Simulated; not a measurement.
# AlBH₆OSi: a spread of methods and bases, part 2 of 2

Gaussian basis; the settings change from run to run. The steps go on from the part before.

## Step 7: PBE/def2-SVPD

Options: atoms shaken by 0.08 Å, D3(BJ) with three-body dispersion.

The input, in.yaml:

```yaml
crystal:
  periodic: [false, false, false]
  atoms:
    - {symbol: O, position_ang: [-1.600837, 1.609902, 0.007384]}
    - {symbol: B, position_ang: [-0.353605, 1.460989, 0.315454]}
    - {symbol: Si, position_ang: [0.760665, -0.093462, -0.845442]}
    - {symbol: Al, position_ang: [0.363944, -2.106664, 0.362674]}
    - {symbol: H, position_ang: [-1.922996, 2.442981, 0.440620]}
    - {symbol: H, position_ang: [0.154729, 2.007237, 1.180258]}
    - {symbol: H, position_ang: [2.182367, 0.370093, -0.687694]}
    - {symbol: H, position_ang: [0.269060, -0.025683, -2.252496]}
    - {symbol: H, position_ang: [0.969708, -2.627371, 1.964909]}
    - {symbol: H, position_ang: [-0.467652, -3.278513, -0.165732]}
basis:
  gaussian: {orbitals: def2-SVPD}
hamiltonian: {xc: {name: PBE}, dispersion: d3bjatm}
```

Started as:

```bash
dft run in.yaml --threads 2 --pin off --events-out ev --progress --plain --max-ram 4352MiB
```

What it wrote:

```text
Functional definition: PBE
  name "PBE"
  cite "Perdew, Burke & Ernzerhof, Phys. Rev. Lett. 77, 3865 (1996) doi:10.1103/PhysRevLett.77.3865"
  parent pbe
  parameter kappa = 0.804
  parameter beta = 0.06672455060314922
  exchange = pbe_x(kappa = kappa, mu = beta*pi^2/3)
  correlation = pbe_c(beta = beta)
1185 factors; their error is unknown
mean field evaluation 1: about -17270.8832 eV, gradient 5.4e1 eV
mean field evaluation 2: about -17237.1666 eV, gradient 1.3e2 eV
mean field evaluation 4: about -17277.1627 eV, gradient 6.2e0 eV
mean field evaluation 8: about -17277.2771 eV, gradient 1.6e-1 eV
mean field evaluation 16: about -17277.2264 eV, gradient 1.1e-4 eV
mean field -17277.22639530 eV, -634.9263591024 hartree, gradient 2.0e-5 eV, S^2 0.000000; 0 other end points of the search recorded, 0 dependent functions left out
reference -17277.22645871 eV, -634.9263614330 hartree; 23, 23 occupied and 116, 116 virtual orbitals, 1185 factors
Total energy: -17277.40775417 eV, -634.9330239181 hartree
```

It took 0.8 s on 2 threads of AMD EPYC 9B45, shared host.

## Step 8: B2GP-PLYP/6-31G

This run has charge +1, multiplicity 2, high accuracy.

The input, in.yaml:

```yaml
crystal:
  periodic: [false, false, false]
  atoms:
    - {symbol: O, position_ang: [-1.608056, 1.723645, -0.121361]}
    - {symbol: B, position_ang: [-0.351433, 1.413421, 0.271993]}
    - {symbol: Si, position_ang: [0.695543, 0.027935, -0.759281]}
    - {symbol: Al, position_ang: [0.360784, -2.141042, 0.337557]}
    - {symbol: H, position_ang: [-2.040061, 2.368332, 0.446731]}
    - {symbol: H, position_ang: [0.100286, 1.928505, 1.264512]}
    - {symbol: H, position_ang: [2.150626, 0.361417, -0.684389]}
    - {symbol: H, position_ang: [0.301886, -0.035603, -2.196497]}
    - {symbol: H, position_ang: [0.994300, -2.413153, 1.770857]}
    - {symbol: H, position_ang: [-0.520774, -3.284657, -0.327124]}
basis:
  gaussian: {orbitals: 6-31G}
total_charge: 1
magnetization: {spin_polarized: true, initial_magnetization: 1}
hamiltonian: {xc: {name: B2GP-PLYP}}
accuracy: high
output: {forces: true}
```

Same command.

What it wrote (excerpt; [...] marks lines left out):

```text
Functional definition: B2GP-PLYP
  name "B2GP-PLYP"
  cite "Karton, Tarnopolsky, Lamère, Schatz & Martin, J. Phys. Chem. A 112, 12868 (2008) doi:10.1021/jp801805p"
  cite "Becke, Phys. Rev. A 38, 3098 (1988) doi:10.1103/PhysRevA.38.3098"
  cite "Lee, Yang & Parr, Phys. Rev. B 37, 785 (1988) doi:10.1103/PhysRevB.37.785"
[...]
1390 factors; integrals over basis functions are off by at most 4.7e-9 eV
[...]
mean field -17265.76316581 eV, -634.5050931888 hartree, gradient 6.4e-8 eV, S^2 0.761071; 5 other end points of the search recorded, 0 dependent functions left out
12 core orbitals not correlated: weight in the atoms' cores, before any rotation towards them, 1.000 or more for the frozen orbitals, at most 0.000 for the correlated occupied ones
reference -17265.76318857 eV, -634.5050940252 hartree; 11, 10 occupied and 33, 34 virtual orbitals, 1390 factors
[...]
Atom 0 at    -1.608056     1.723645    -0.121361 Å, force     0.946687    -0.760437    -0.094851 eV/Å
Atom 1 at    -0.351433     1.413421     0.271993 Å, force    -1.200035     0.504337     1.413307 eV/Å
Atom 2 at     0.695543     0.027935    -0.759281 Å, force     0.916970     1.408309    -1.675949 eV/Å
Atom 3 at     0.360784    -2.141042     0.337557 Å, force    -0.456916    -1.888730     1.296272 eV/Å
Atom 4 at    -2.040061     2.368332     0.446731 Å, force    -0.886649     0.755353     0.009699 eV/Å
Atom 5 at     0.100286     1.928505     1.264512 Å, force     0.415970    -0.296994    -0.437660 eV/Å
Atom 6 at     2.150626     0.361417    -0.684389 Å, force     0.137601    -0.309840     0.074817 eV/Å
Atom 7 at     0.301886    -0.035603    -2.196497 Å, force    -0.038530    -0.229871    -0.044359 eV/Å
Atom 8 at     0.994300    -2.413153     1.770857 Å, force     0.274416     0.514261     0.017712 eV/Å
Atom 9 at    -0.520774    -3.284657    -0.327124 Å, force    -0.109514     0.303613    -0.558988 eV/Å
Dipole moment:     0.093896    -0.062556     0.306141 e Å
```

It took 7.5 s on 2 threads of AMD EPYC 9B45, shared host; peak memory 0.33 GiB.

Largest force 2.373 eV/Å, ⟨S²⟩ 0.761.

## Step 9: wB97X-V/cc-pVTZ

This run has atoms shaken by 0.08 Å.

The input, in.yaml:

```yaml
crystal:
  periodic: [false, false, false]
  atoms:
    - {symbol: O, position_ang: [-1.598100, 1.936915, -0.153580]}
    - {symbol: B, position_ang: [-0.252771, 1.510511, 0.252270]}
    - {symbol: Si, position_ang: [0.682350, 0.043635, -0.811966]}
    - {symbol: Al, position_ang: [0.474541, -2.223902, 0.421641]}
    - {symbol: H, position_ang: [-2.094361, 2.220867, 0.471325]}
    - {symbol: H, position_ang: [0.034322, 1.947647, 1.164279]}
    - {symbol: H, position_ang: [2.149692, 0.470601, -0.904809]}
    - {symbol: H, position_ang: [0.197669, 0.014806, -2.202630]}
    - {symbol: H, position_ang: [0.896466, -2.467311, 1.956160]}
    - {symbol: H, position_ang: [-0.483129, -3.096876, -0.347240]}
basis:
  gaussian: {orbitals: cc-pVTZ}
hamiltonian: {xc: {name: wB97X-V}}
output: {forces: true}
```

The command is unchanged.

What it wrote (excerpt; [...] marks lines left out):

```text
Functional definition: wB97X-V
  name "wB97X-V"
  cite "Mardirossian & Head-Gordon, Phys. Chem. Chem. Phys. 16, 9904 (2014) doi:10.1039/C3CP54374A"
  cite "Becke, J. Chem. Phys. 107, 8554 (1997) doi:10.1063/1.475007"
  cite "Vydrov & Van Voorhis, J. Chem. Phys. 133, 244103 (2010) doi:10.1063/1.3521275"
[...]
      + integral(e_c_pw_opposite_spin*poly(b97_u_opposite, cos0, cos1)) + vv10(b, c)
1305 factors; their error is unknown
307 factors; integrals over basis functions are off by at most 1.5e-5 eV
[...]
mean field -17292.89865297 eV, -635.5023039488 hartree, gradient 7.6e-5 eV, S^2 0.000000; 0 other end points of the search recorded, 0 dependent functions left out
[...]
reference -17292.89865035 eV, -635.5023038526 hartree; 23, 23 occupied and 189, 189 virtual orbitals, 1305 factors
Total energy: -17292.89865035 eV, -635.5023038526 hartree
Atom 0 at    -1.598100     1.936915    -0.153580 Å, force     7.647279    -4.599520    -6.309115 eV/Å
Atom 1 at    -0.252771     1.510511     0.252270 Å, force    -4.599003    -1.169144    -4.785950 eV/Å
Atom 2 at     0.682350     0.043635    -0.811966 Å, force     0.910800     0.143697     0.746851 eV/Å
Atom 3 at     0.474541    -2.223902     0.421641 Å, force     0.299255     1.850045     0.362330 eV/Å
Atom 4 at    -2.094361     2.220867     0.471325 Å, force    -4.886327     3.466179     6.675481 eV/Å
Atom 5 at     0.034322     1.947647     1.164279 Å, force     1.811205     1.845720     4.417480 eV/Å
Atom 6 at     2.149692     0.470601    -0.904809 Å, force    -0.457525    -0.230165     0.057063 eV/Å
Atom 7 at     0.197669     0.014806    -2.202630 Å, force    -0.198776    -0.182153    -0.262933 eV/Å
Atom 8 at     0.896466    -2.467311     1.956160 Å, force     0.090621    -0.038188    -0.398348 eV/Å
Atom 9 at    -0.483129    -3.096876    -0.347240 Å, force    -0.617528    -1.086471    -0.502860 eV/Å
Dipole moment:     0.019331    -0.135059     0.321530 e Å
```

It took 4.9 s on 2 threads of AMD EPYC 9B45, shared host; peak memory 0.66 GiB.

Largest force 10.929 eV/Å, dipole 1.68 D.

## Step 10: wB97X-V/def2-TZVP

The input, in.yaml:

```yaml
crystal:
  periodic: [false, false, false]
  atoms:
    - {symbol: O, position_ang: [-1.608056, 1.723645, -0.121361]}
    - {symbol: B, position_ang: [-0.351433, 1.413421, 0.271993]}
    - {symbol: Si, position_ang: [0.695543, 0.027935, -0.759281]}
    - {symbol: Al, position_ang: [0.360784, -2.141042, 0.337557]}
    - {symbol: H, position_ang: [-2.040061, 2.368332, 0.446731]}
    - {symbol: H, position_ang: [0.100286, 1.928505, 1.264512]}
    - {symbol: H, position_ang: [2.150626, 0.361417, -0.684389]}
    - {symbol: H, position_ang: [0.301886, -0.035603, -2.196497]}
    - {symbol: H, position_ang: [0.994300, -2.413153, 1.770857]}
    - {symbol: H, position_ang: [-0.520774, -3.284657, -0.327124]}
basis:
  gaussian: {orbitals: def2-TZVP}
hamiltonian: {xc: {name: wB97X-V}}
output: {forces: true}
```

Same command.

What it wrote (excerpt; [...] marks lines left out):

```text
Functional definition: wB97X-V
  name "wB97X-V"
  cite "Mardirossian & Head-Gordon, Phys. Chem. Chem. Phys. 16, 9904 (2014) doi:10.1039/C3CP54374A"
  cite "Becke, J. Chem. Phys. 107, 8554 (1997) doi:10.1063/1.475007"
  cite "Vydrov & Van Voorhis, J. Chem. Phys. 133, 244103 (2010) doi:10.1063/1.3521275"
[...]
      + integral(e_c_pw_opposite_spin*poly(b97_u_opposite, cos0, cos1)) + vv10(b, c)
1095 factors; their error is unknown
314 factors; integrals over basis functions are off by at most 1.4e-5 eV
[...]
mean field -17294.22132413 eV, -635.5509112175 hartree, gradient 4.2e-5 eV, S^2 0.000000; 0 other end points of the search recorded, 0 dependent functions left out
[...]
reference -17294.22132147 eV, -635.5509111198 hartree; 23, 23 occupied and 149, 149 virtual orbitals, 1095 factors
Total energy: -17294.22132147 eV, -635.5509111198 hartree
Atom 0 at    -1.608056     1.723645    -0.121361 Å, force    -0.243079     0.048569    -0.095530 eV/Å
Atom 1 at    -0.351433     1.413421     0.271993 Å, force     0.271755    -0.052985     0.064606 eV/Å
Atom 2 at     0.695543     0.027935    -0.759281 Å, force     0.069526    -0.076744    -0.046345 eV/Å
Atom 3 at     0.360784    -2.141042     0.337557 Å, force    -0.018244    -0.042447     0.010741 eV/Å
Atom 4 at    -2.040061     2.368332     0.446731 Å, force    -0.044513     0.044241     0.031067 eV/Å
Atom 5 at     0.100286     1.928505     1.264512 Å, force    -0.019949     0.034124     0.030281 eV/Å
Atom 6 at     2.150626     0.361417    -0.684389 Å, force    -0.037396     0.002785    -0.015343 eV/Å
Atom 7 at     0.301886    -0.035603    -2.196497 Å, force     0.007030     0.018703     0.033208 eV/Å
Atom 8 at     0.994300    -2.413153     1.770857 Å, force    -0.014649     0.001715    -0.034280 eV/Å
Atom 9 at    -0.520774    -3.284657    -0.327124 Å, force     0.029520     0.022039     0.021596 eV/Å
Dipole moment:    -0.166112     0.287315     0.207365 e Å
```

Run time: 4.1 s. Hardware: 2 threads of AMD EPYC 9B45, shared host; peak memory 0.51 GiB.

Largest force 0.284 eV/Å, dipole 1.88 D.

## Step 11: The runs in one table

| level | charge | multiplicity | geometry | functions | energy (eV) | time |
| --- | --- | --- | --- | --- | --- | --- |
| B3LYP/def2-TZVPP | 0 | 1 | relaxed | 230 | -17299.361 | 1.3 s |
| BHLYP/def2-TZVPP | 0 | 1 | relaxed | 230 | -17296.447 | 1.4 s |
| r2SCAN50/def2-mTZVP | 0 | 1 | relaxed | 105 | -17292.812 | 1.1 s |
| RPA/cc-pVDZ | 0 | 1 | relaxed | 94 | -17268.681 | 3.4 s |
| wB97X/aug-cc-pVTZ | 1 | 2 | shaken | 330 | -17281.691 | 46 s |
| PBE/def2-SVPD | 0 | 1 | shaken | 139 | -17277.408 | 0.8 s |
| B2GP-PLYP/6-31G | 1 | 2 | relaxed | 56 | -17268.846 | 7.5 s |
| wB97X-V/cc-pVTZ | 0 | 1 | shaken | 212 | -17292.899 | 4.9 s |
| wB97X-V/def2-TZVP | 0 | 1 | relaxed | 172 | -17294.221 | 4.1 s |

## Step 12: Outcome

The summary covers parts 1 to 2.

| quantity | value |
| --- | --- |
| runs | 9 |
| quickest | PBE/def2-SVPD, 0.8 s |
| slowest | wB97X/aug-cc-pVTZ, 46 s |
| spread of total energies, same state and geometry | 30.7 eV |
| dipole, same state and geometry | 1.81 to 1.88 D |

**Reading.** wB97X/aug-cc-pVTZ took 57 times as long as PBE/def2-SVPD. The jobs differ in tasks and options as well as level. Total energies at one charge and spin differ by 31 eV between levels, so only differences within one level mean anything. At the PBE0-D4/def2-TZVP geometry and in the same state, runs without warnings or point charges leave forces up to 0.66 eV/Å (BHLYP/def2-TZVPP), against 10.9 eV/Å where the atoms were moved.
